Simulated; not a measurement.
# SrAlGeH: energy over the lattice constants a and c, part 2 of 3

How does the energy of SrAlGeH (P3m1, No. 156; 4 atoms in the cell) change over two coordinates at once? A grid of runs gives the map.

DFT LDA, scalar-relativistic, plane waves, PAW.

### 4 Second relaxation, mesh chosen anew

input.yaml

```yaml
crystal:
  lattice:
    - [4.1899082226, 0.0, 0.0]
    - [-2.0949541113, 3.6285669603, 0.0]
    - [0.0, 0.0, 4.7553584944]
  atoms:
    - { symbol: Sr, position: [0.3333333333, 0.6666666667, 0.0065853268] }
    - { symbol: Al, position: [0.0, 0.0, 0.4636708828] }
    - { symbol: Ge, position: [0.6666666667, 0.3333333333, 0.562602503] }
    - { symbol: H, position: [0.0, 0.0, 0.0963392873] }
basis:
  ecutwfc: 520.0
kpoints:
  mp_grid: { grid: [12, 12, 8] }
hamiltonian:
  xc: lda
  pseudopotentials: { kind: paw }
scf:
  occupations: { method: gaussian, width: 0.02 }
output:
  forces: true
  stress: true
  eigenvalues: true
  write_density: true
  write_potential: true
  elf: true
  volumetric_format: npy
relax:
  adjacent_minimum: "off"
  f_tol: 0.005
  max_steps: 80
  cell: { stress_tol: 0.05 }
```

Launch:

```console
> dft run input.yaml --threads 1 --pin off --max-ram 2048MiB --backend cpu --events-out ev --progress --plain --runs-dir out
```

The log of the run (excerpt; [...] marks lines left out):

```text
Warning: RAYON_NUM_THREADS=1 ignored (pool sized by the plan → 1); use --threads N
[...]
[... 5 set-up lines as earlier in the session ...]
[...]
  cell:  # Å, volume = 72.2974 Å³
    - [4.189908222601787, 0.0, 0.0]
    - [-2.0949541113008934, 3.628566960298452, 0.0]
    - [0.0, 0.0, 4.7553584944]
  atoms:
    - { symbol: Sr, position: [0.3333333333333333, 0.6666666666666667, 0.006585326800000001] }
    - { symbol: Al, position: [0.0, 0.0, 0.4636708828] }
    - { symbol: Ge, position: [0.6666666666666666, 0.3333333333333333, 0.562602503] }
    - { symbol: H, position: [0.0, 0.0, 0.09633928730000002] }
```

It took 2 min on 1 thread of Arm Neoverse N1, shared host; peak memory 0.54 GiB.

Step by step:

```
step  energy from step 1 (eV/cell)  largest force component (eV/Å)  pressure (GPa)  volume (Å³)
   1                        0.0000                          0.0015            0.00        72.30
   2                        0.0000                          0.0015            0.00        72.30
```

Step 1 is the start. Step 2 repeats the geometry before it on a plane-wave basis chosen anew for that cell, so its energy need not be comparable with the rows above.

|  | before | after | change |
| --- | --- | --- | --- |
| a (Å) | 4.190 | 4.190 | 0.0 % |
| b (Å) | 4.190 | 4.190 | 0.0 % |
| c (Å) | 4.755 | 4.755 | 0.0 % |
| volume (Å³/atom) | 18.07 | 18.07 | 0.0 % |
| shortest distance (Å) | 1.747 | 1.747 | 0.0 % |
| space group (0.01 Å) | P3m1 | P3m1 | same |

The run keeps the 6 symmetry operations of the start, so it could not have lowered the symmetry.

Density in a lattice plane of the grid's cell (edges 4.19 and 4.76 Å, at 0.000 of the third edge), which holds Al and H.

Ten even steps from ' ' (0.06 e/Å³) to '@' (1.70 e/Å³):
```
                                            
                                            
                                            
                                            
                                            
                                            
                                            
                      ..  ....              
        ........................  ....      
          ........        ..........        
          ....                  ....        
                                            
                                            
......                                  ....
::::....                              ....::
----::..                              ..::--
##++--..                              ..--++
@@##--..                              ..--##
**++::..                              ..::++
::::..                                  ..::
```
Columns run along the first of these edges and rows up along the second, over one cell in 22 and 20 even steps from the bottom left corner. Atoms in the plane (fractional): Al at (0.00, 0.46), H at (0.00, 0.10).

ELF in the same plane.

Values, 12 rows by 10 columns:
```
0.64 0.44 0.12 0.06 0.10 0.15 0.10 0.05 0.12 0.44
0.17 0.15 0.12 0.11 0.10 0.11 0.10 0.11 0.12 0.15
0.27 0.29 0.34 0.36 0.35 0.34 0.35 0.36 0.34 0.29
0.34 0.46 0.59 0.60 0.55 0.53 0.55 0.60 0.59 0.46
0.04 0.25 0.71 0.70 0.58 0.51 0.58 0.70 0.71 0.25
0.21 0.03 0.65 0.74 0.61 0.52 0.61 0.74 0.65 0.03
0.12 0.03 0.51 0.68 0.60 0.55 0.60 0.68 0.51 0.03
0.35 0.31 0.41 0.47 0.45 0.43 0.45 0.47 0.41 0.31
0.96 0.84 0.45 0.21 0.14 0.13 0.14 0.21 0.45 0.84
0.99 0.98 0.62 0.10 0.06 0.07 0.06 0.10 0.62 0.98
0.99 0.99 0.62 0.07 0.11 0.19 0.11 0.07 0.61 0.99
0.99 0.94 0.35 0.06 0.16 0.27 0.16 0.06 0.35 0.95
```
Columns run along the first of these edges and rows up along the second, over one cell in 10 and 12 even steps from the bottom left corner. Atoms in the plane (fractional): Al at (0.00, 0.46), H at (0.00, 0.10).

Both are smooth fields of the valence electrons: close to the nuclei they are not physical.

Outside the cores ELF peaks at 1.00 at H; 0.87 on the Al–Ge line, 1.1 Å from Al; 0.76 beside Ge, off the lines to its neighbours, 1.5 Å from Ge.

### 5 The zero of the map

input.yaml: that of step 4 with these lines changed.

```diff
@@ -13,3 +13,3 @@
 kpoints:
-  mp_grid: { grid: [12, 12, 8] }
+  mp_grid: { grid: [9, 9, 8] }
 hamiltonian:
@@ -18,3 +18,3 @@
 scf:
-  occupations: { method: gaussian, width: 0.02 }
+  occupations: { method: gaussian, width: 0.05 }
 output:
@@ -23,10 +23 @@
   eigenvalues: true
-  write_density: true
-  write_potential: true
-  elf: true
-  volumetric_format: npy
-relax:
-  adjacent_minimum: "off"
-  f_tol: 0.005
-  max_steps: 80
-  cell: { stress_tol: 0.05 }
```

Launch:

```console
> dft run input.yaml --threads 1 --pin off --max-ram 2048MiB --backend cpu --events-out ev --progress --plain --runs-dir out
```

The log of the run (excerpt; [...] marks lines left out):

```text
Warning: RAYON_NUM_THREADS=1 ignored (pool sized by the plan → 1); use --threads N
[...]
[... 5 set-up lines as earlier in the session ...]
[...]
  atom   4  H      0.00000000     0.00000000     0.00024331
[...]
--- Stress (GPa, compression-positive) ---
       -0.001159       0.000000      -0.000000
        0.000000      -0.001159       0.000000
       -0.000000       0.000000       0.000575
  P = ⅓ Tr σ = -0.0006 GPa (-0.006 kbar)
--- Band table (eV; the first three rows and the last of 81) ---
  k-point 0: bands = ["-26.7362", "-15.6086", "-15.6086", "-15.5561", "-15.5561", "-15.5518", "-8.9213", "-8.7252", "-8.7252", "-2.0697", "3.5445", "6.7059", "7.3392", "7.3392", "9.4404", "11.2769", "11.2769", "12.6075"]
[...]
```

Run time: 30 s. Hardware: 1 thread of Arm Neoverse N1, shared host; peak memory 0.43 GiB.

### 6 Setting up the map

The energy is mapped over the lattice constants a and c of the conventional cell.

- lattice constant a (and b): 7 values from 4.064 to 4.316 Å
- lattice constant c: 7 values from 4.185 to 5.326 Å

Nothing else is relaxed (fractional coordinates fixed). Energies count from the relaxed crystal. Points are written as (first, second).

Of the runs on the grid, 8 are shown in the steps below; the others differ only in the two coordinates.

### 7 Point (4.064 Å, 4.185 Å)

input.yaml: that of step 5 with these lines changed.

```diff
@@ -2,5 +2,5 @@
   lattice:
-    - [4.1899082226, 0.0, 0.0]
-    - [-2.0949541113, 3.6285669603, 0.0]
-    - [0.0, 0.0, 4.7553584944]
+    - [4.0642, 0.0, 0.0]
+    - [-2.0321, 3.5197004461, 0.0]
+    - [0.0, 0.0, 4.1847]
   atoms:
```

Launch:

```console
> dft run input.yaml --threads 1 --pin off --max-ram 2048MiB --backend cpu --events-out ev --progress --plain --runs-dir out
```

The log of the run (excerpt; [...] marks lines left out):

```text
Warning: RAYON_NUM_THREADS=1 ignored (pool sized by the plan → 1); use --threads N
[...]
[... 5 set-up lines as earlier in the session ...]
[...]
  atom   4  H     -0.00000000    -0.00000000    -1.80870265
[...]
--- Stress (GPa, compression-positive) ---
       13.257876       0.000000       0.000000
       -0.000000      13.257876       0.000000
        0.000000       0.000000      21.318971
  P = ⅓ Tr σ = 15.9449 GPa (159.449 kbar)
--- Band table (eV; the first three rows and the last of 81) ---
  k-point 0: bands = ["-24.0184", "-13.4867", "-13.4867", "-13.4143", "-13.4143", "-13.4084", "-6.3040", "-6.0770", "-6.0770", "-0.6371", "5.5556", "8.9520", "8.9520", "9.3873", "11.6161", "13.5608", "13.5608", "15.1537"]
[...]
```

It took 22 s on 1 thread of Arm Neoverse N1, shared host; peak memory 0.41 GiB.

That is 153 meV/atom from the zero.

### 8 Point (4.064 Å, 4.755 Å)

input.yaml: that of step 7 with these lines changed.

```diff
@@ -4,3 +4,3 @@
     - [-2.0321, 3.5197004461, 0.0]
-    - [0.0, 0.0, 4.1847]
+    - [0.0, 0.0, 4.7553584944]
   atoms:
```

Launch:

```console
> dft run input.yaml --threads 1 --pin off --max-ram 2048MiB --backend cpu --events-out ev --progress --plain --runs-dir out
```

The log of the run (excerpt; [...] marks lines left out):

```text
Warning: RAYON_NUM_THREADS=1 ignored (pool sized by the plan → 1); use --threads N
[...]
[... 5 set-up lines as earlier in the session ...]
[...]
  atom   4  H      0.00000000    -0.00000000     0.01757524
[...]
--- Stress (GPa, compression-positive) ---
        6.958595       0.000000       0.000000
        0.000000       6.958595      -0.000000
        0.000000      -0.000000       1.677138
  P = ⅓ Tr σ = 5.1981 GPa (51.981 kbar)
--- Band table (eV; the first three rows and the last of 81) ---
  k-point 0: bands = ["-25.9247", "-14.9176", "-14.9176", "-14.8618", "-14.8618", "-14.8613", "-8.1538", "-7.9062", "-7.9062", "-1.7141", "4.1061", "7.1676", "8.0992", "8.0992", "10.5081", "12.1514", "12.1514", "13.4352"]
[...]
```

It took 25 s on 1 thread of Arm Neoverse N1, shared host; peak memory 0.43 GiB.

That is 22 meV/atom from the zero.

### 9 The run at (4.316 Å, 4.375 Å)

input.yaml: that of step 8 with these lines changed.

```diff
@@ -2,5 +2,5 @@
   lattice:
-    - [4.0642, 0.0, 0.0]
-    - [-2.0321, 3.5197004461, 0.0]
-    - [0.0, 0.0, 4.7553584944]
+    - [4.3156, 0.0, 0.0]
+    - [-2.1578, 3.7374192326, 0.0]
+    - [0.0, 0.0, 4.3749]
   atoms:
@@ -23 +23,5 @@
   eigenvalues: true
+  write_density: true
+  write_potential: true
+  elf: true
+  volumetric_format: npy
```

Launch:

```console
> dft run input.yaml --threads 1 --pin off --max-ram 2048MiB --backend cpu --events-out ev --progress --plain --runs-dir out
```

The log of the run:

```text
[... 39 lines left out ...]
SCF 1 converged in 7 iterations: F = -8190.684484 eV  dr2 = 1.19e-8
SCF converged after 7 iterations
Free energy (F): -8190.684484 eV
Harris-Foulkes:  -8190.684484 eV  (|F-HF|=7.02e-9)
Internal energy: -8190.684484 eV  (E = F + TS)
E sigma→0 (E₀):  -8190.684484 eV
Fermi energy:    8.625007 eV
--- Per-component energies (eV) ---
  E_band       = -215.567096
  E_kinetic    = 397.493770
  E_local      = -3203.658351  (includes V_loc(G=0)·N_el)
  E_nonlocal   = 640.074365
  E_hartree    = 1293.535108
  E_xc         = -296.901739
  E_vxc        = -270.319763  (∫ρ·V_xc dr)
  E_paw        = -4982.811602  (= ΣΔE_a)
  E_vpaw       = -366.228033  (= ΣTr[D̂ρ^β])
  E_aug_tail   = -0.000287  (compensation charges beyond the density's cutoff)
  E_ewald      = -2040.673926
  E_core_change = 2.258178  (= ΣΔE_core)
  E_smearing   = -0.000000  (= −TS)
  E_closure    = 0.000000  (closes the sum)
  Σ components = -8190.684484   (vs F -8190.684484, Δ=0.00e0)
--- Forces (eV/Å), atoms counted from 1 ---
  atom   1  Sr     0.00000000    -0.00000000     0.01164007
  atom   2  Al     0.00000000    -0.00000000     1.09315320
  atom   3  Ge    -0.00000000     0.00000000    -0.07898997
  atom   4  H     -0.00000000     0.00000000    -1.02581307
  max |Σ_I F_I| component: 9.78e-6 eV/Å
--- Stress (GPa, compression-positive) ---
       -3.415531      -0.000000      -0.000000
       -0.000000      -3.415531       0.000000
       -0.000000       0.000000       7.645770
  P = ⅓ Tr σ = 0.2716 GPa (2.716 kbar)
--- Band table (eV; the first three rows and the last of 81) ---
  k-point 0: bands = ["-26.3692", "-15.4055", "-15.4055", "-15.3458", "-15.3458", "-15.3354", "-8.5419", "-8.4013", "-8.4013", "-1.7926", "3.7906", "7.1614", "7.1614", "7.6053", "9.2184", "11.2354", "11.2354", "12.8981"]
  k-point 1: bands = ["-26.3684", "-15.4055", "-15.4055", "-15.3460", "-15.3460", "-15.3351", "-8.5703", "-8.3993", "-8.3993", "-1.6755", "3.5507", "7.2400", "7.2400", "7.6192", "9.4628", "10.7852", "10.7852", "12.8792"]
  k-point 2: bands = ["-26.3666", "-15.4054", "-15.4054", "-15.3463", "-15.3463", "-15.3344", "-8.6374", "-8.3944", "-8.3944", "-1.3620", "2.9641", "7.4540", "7.4540", "7.7805", "9.8925", "10.1654", "10.1654", "12.0127"]
  k-point 80: bands = ["-26.3518", "-15.4039", "-15.4034", "-15.3483", "-15.3464", "-15.3309", "-8.6267", "-8.5582", "-8.5250", "0.2789", "2.0817", "4.1383", "5.5863", "6.9686", "10.7740", "12.0711", "12.8767", "14.0860"]
```

Run time: 37 s. Hardware: 1 thread of Arm Neoverse N1, shared host; peak memory 0.43 GiB.

Density in a lattice plane of the grid's cell (edges 4.32 and 4.37 Å, at 0.000 of the third edge), which holds Al and H.

Ten even steps from ' ' (0.06 e/Å³) to '@' (1.82 e/Å³):
```
....                                          ..
                                                
                                                
                                                
                                                
                                                
                                                
                                                
                                                
            ..                                  
                                                
                                                
                                                
........                                  ......
::::....                                  ....::
==--::....                              ....::--
##++--::..                              ..::--++
@@##==::..                              ..::==##
**++--..                                  ..--++
::::....                                  ....::
```
Columns run along the first of these edges and rows up along the second, over one cell in 24 and 20 even steps from the bottom left corner. Atoms in the plane (fractional): Al at (0.00, 0.46), H at (0.00, 0.10).

ELF in the same plane.

Ten even steps from '0' (0.03) to '9' (1.00):
```
887531000001110000013578
554210000000000000001245
222111000000000000011122
222222111111111111122222
333333333332223333333333
334455554444444445555443
223556665554445556665532
001466766555455566766410
000256776655455667765200
100146776655555667764100
110035666655555666653001
000024565555555556542000
111234444444444444443211
766543333322222333334566
998754221111111112245789
999874210000000001247899
999985200000000000258999
999984100000100000148999
999973100001110000137999
999852000011111000025899
```
Columns run along the first of these edges and rows up along the second, over one cell in 24 and 20 even steps from the bottom left corner. Atoms in the plane (fractional): Al at (0.00, 0.46), H at (0.00, 0.10).

Both are smooth fields of the valence electrons: close to the nuclei they are not physical.

The highest ELF values outside the cores: 1.00 at H; 0.86 on the Al–Ge line, 1.1 Å from Al; 0.76 beside Ge, off the lines to its neighbours, 1.3 Å from Ge.

On the map this point reads 45 meV/atom.

### 10 Grid point (4.232 Å, 4.375 Å)

input.yaml: that of step 9 with these lines changed.

```diff
@@ -2,4 +2,4 @@
   lattice:
-    - [4.3156, 0.0, 0.0]
-    - [-2.1578, 3.7374192326, 0.0]
+    - [4.2318, 0.0, 0.0]
+    - [-2.1159, 3.6648463037, 0.0]
     - [0.0, 0.0, 4.3749]
@@ -23,5 +23 @@
   eigenvalues: true
-  write_density: true
-  write_potential: true
-  elf: true
-  volumetric_format: npy
```

Launch:

```console
> dft run input.yaml --threads 1 --pin off --max-ram 2048MiB --backend cpu --events-out ev --progress --plain --runs-dir out
```

The log of the run (excerpt; [...] marks lines left out):

```text
[...]
SCF converged after 7 iterations
Free energy (F): -8190.711915 eV
[...]
E sigma→0 (E₀):  -8190.711915 eV
Fermi energy:    9.128757 eV
[...]
--- Forces (eV/Å), atoms counted from 1 ---
  atom   1  Sr    -0.00000000     0.00000000     0.04709223
  atom   2  Al     0.00000000     0.00000000     1.04789459
  atom   3  Ge     0.00000000    -0.00000000    -0.07863663
  atom   4  H     -0.00000000    -0.00000000    -1.01636913
[...]
--- Stress (GPa, compression-positive) ---
        0.326670       0.000000       0.000000
        0.000000       0.326670      -0.000000
        0.000000      -0.000000       9.177786
  P = ⅓ Tr σ = 3.2770 GPa (32.770 kbar)
--- Band table (eV; the first three rows and the last of 81) ---
  k-point 0: bands = ["-25.8312", "-14.9615", "-14.9615", "-14.8999", "-14.8999", "-14.8912", "-8.0351", "-7.8646", "-7.8646", "-1.5566", "4.1984", "7.6201", "7.6201", "7.9036", "9.8340", "11.8044", "11.8044", "13.4043"]
[...]
```

Wall time 26 s (1 thread of Arm Neoverse N1, shared host); peak memory 0.43 GiB.

That is 38 meV/atom from the zero.

### 11 Grid point (4.064 Å, 4.375 Å)

input.yaml: that of step 10 with these lines changed.

```diff
@@ -2,4 +2,4 @@
   lattice:
-    - [4.2318, 0.0, 0.0]
-    - [-2.1159, 3.6648463037, 0.0]
+    - [4.0642, 0.0, 0.0]
+    - [-2.0321, 3.5197004461, 0.0]
     - [0.0, 0.0, 4.3749]
```

Launch:

```console
> dft run input.yaml --threads 1 --pin off --max-ram 2048MiB --backend cpu --events-out ev --progress --plain --runs-dir out
```

The log of the run (excerpt; [...] marks lines left out):

```text
[...]
SCF converged after 7 iterations
Free energy (F): -8190.543908 eV
[...]
E sigma→0 (E₀):  -8190.543908 eV
Fermi energy:    10.174885 eV
[...]
--- Forces (eV/Å), atoms counted from 1 ---
  atom   1  Sr     0.00000000     0.00000000     0.12204439
  atom   2  Al     0.00000000     0.00000000     0.89704060
  atom   3  Ge    -0.00000000    -0.00000000    -0.04177013
  atom   4  H     -0.00000000    -0.00000000    -0.97731222
[...]
--- Stress (GPa, compression-positive) ---
       10.666778       0.000000      -0.000000
        0.000000      10.666778      -0.000000
       -0.000000      -0.000000      13.080279
  P = ⅓ Tr σ = 11.4713 GPa (114.713 kbar)
--- Band table (eV; the first three rows and the last of 81) ---
  k-point 0: bands = ["-24.6888", "-14.0112", "-14.0112", "-13.9432", "-13.9432", "-13.9385", "-6.9657", "-6.7158", "-6.7158", "-1.0325", "5.0463", "8.5741", "8.6432", "8.6432", "11.2027", "13.0339", "13.0339", "14.5115"]
[...]
```

Wall time 25 s (1 thread of Arm Neoverse N1, shared host); peak memory 0.42 GiB.

Energy on the map's scale: 80 meV/atom.

### 12 The run at (4.232 Å, 4.755 Å)

input.yaml: that of step 11 with these lines changed.

```diff
@@ -2,5 +2,5 @@
   lattice:
-    - [4.0642, 0.0, 0.0]
-    - [-2.0321, 3.5197004461, 0.0]
-    - [0.0, 0.0, 4.3749]
+    - [4.2318, 0.0, 0.0]
+    - [-2.1159, 3.6648463037, 0.0]
+    - [0.0, 0.0, 4.7553584944]
   atoms:
```

Launch:

```console
> dft run input.yaml --threads 1 --pin off --max-ram 2048MiB --backend cpu --events-out ev --progress --plain --runs-dir out
```

The log of the run (excerpt; [...] marks lines left out):

```text
[...]
SCF converged after 7 iterations
Free energy (F): -8190.856997 eV
[...]
E sigma→0 (E₀):  -8190.856997 eV
Fermi energy:    8.240381 eV
[...]
--- Forces (eV/Å), atoms counted from 1 ---
  atom   1  Sr     0.00000000    -0.00000000    -0.00740299
  atom   2  Al     0.00000000     0.00000000     0.01890737
  atom   3  Ge     0.00000000    -0.00000000    -0.00941994
  atom   4  H      0.00000000    -0.00000000    -0.00208156
[...]
--- Stress (GPa, compression-positive) ---
       -1.874043       0.000000      -0.000000
        0.000000      -1.874043      -0.000000
        0.000000      -0.000000      -0.455935
  P = ⅓ Tr σ = -1.4013 GPa (-14.013 kbar)
--- Band table (eV; the first three rows and the last of 81) ---
  k-point 0: bands = ["-26.9965", "-15.8283", "-15.8283", "-15.7763", "-15.7763", "-15.7708", "-9.1683", "-8.9863", "-8.9863", "-2.1802", "3.3639", "6.5638", "7.1041", "7.1041", "9.1056", "10.9991", "10.9991", "12.3479"]
[...]
```

It took 30 s on 1 thread of Arm Neoverse N1, shared host; peak memory 0.39 GiB.

On the map this point reads 2.2 meV/atom.

### 13 Point (4.274 Å, 4.375 Å)

input.yaml: that of step 12 with these lines changed.

```diff
@@ -2,5 +2,5 @@
   lattice:
-    - [4.2318, 0.0, 0.0]
-    - [-2.1159, 3.6648463037, 0.0]
-    - [0.0, 0.0, 4.7553584944]
+    - [4.2737, 0.0, 0.0]
+    - [-2.13685, 3.7011327682, 0.0]
+    - [0.0, 0.0, 4.3749]
   atoms:
```

Launch:

```console
> dft run input.yaml --threads 1 --pin off --max-ram 2048MiB --backend cpu --events-out ev --progress --plain --runs-dir out
```

The log of the run (excerpt; [...] marks lines left out):

```text
Warning: RAYON_NUM_THREADS=1 ignored (pool sized by the plan → 1); use --threads N
[...]
[... 5 set-up lines as earlier in the session ...]
[...]
  atom   4  H     -0.00000000    -0.00000000    -1.02177017
[...]
--- Stress (GPa, compression-positive) ---
       -1.647994      -0.000000       0.000000
       -0.000000      -1.647994       0.000000
        0.000000      -0.000000       8.382128
  P = ⅓ Tr σ = 1.6954 GPa (16.954 kbar)
--- Band table (eV; the first three rows and the last of 81) ---
  k-point 0: bands = ["-26.1028", "-15.1861", "-15.1861", "-15.1255", "-15.1255", "-15.1158", "-8.2907", "-8.1359", "-8.1359", "-1.6766", "3.9933", "7.3866", "7.3866", "7.7517", "9.5206", "11.5162", "11.5162", "13.1476"]
[...]
```

Wall time 27 s (1 thread of Arm Neoverse N1, shared host); peak memory 0.43 GiB.

On the map this point reads 40 meV/atom.

### 14 Point (4.274 Å, 4.755 Å)

input.yaml: that of step 13 with these lines changed.

```diff
@@ -4,3 +4,3 @@
     - [-2.13685, 3.7011327682, 0.0]
-    - [0.0, 0.0, 4.3749]
+    - [0.0, 0.0, 4.7553584944]
   atoms:
```

Launch:

```console
> dft run input.yaml --threads 1 --pin off --max-ram 2048MiB --backend cpu --events-out ev --progress --plain --runs-dir out
```

The log of the run (excerpt; [...] marks lines left out):

```text
Warning: RAYON_NUM_THREADS=1 ignored (pool sized by the plan → 1); use --threads N
[...]
[... 5 set-up lines as earlier in the session ...]
[...]
  atom   4  H      0.00000000    -0.00000000    -0.00298128
[...]
--- Stress (GPa, compression-positive) ---
       -3.552659       0.000000       0.000000
        0.000000      -3.552659       0.000000
        0.000000       0.000000      -0.868825
  P = ⅓ Tr σ = -2.6580 GPa (-26.580 kbar)
--- Band table (eV; the first three rows and the last of 81) ---
  k-point 0: bands = ["-27.2520", "-16.0431", "-16.0431", "-15.9914", "-15.9914", "-15.9849", "-9.4111", "-9.2420", "-9.2420", "-2.2871", "3.1858", "6.4269", "6.8773", "6.8773", "8.7815", "10.7281", "10.7281", "12.0957"]
[...]
```

It took 28 s on 1 thread of Arm Neoverse N1, shared host; peak memory 0.39 GiB.

That is 8 meV/atom from the zero.

[end of part 2 of 3]
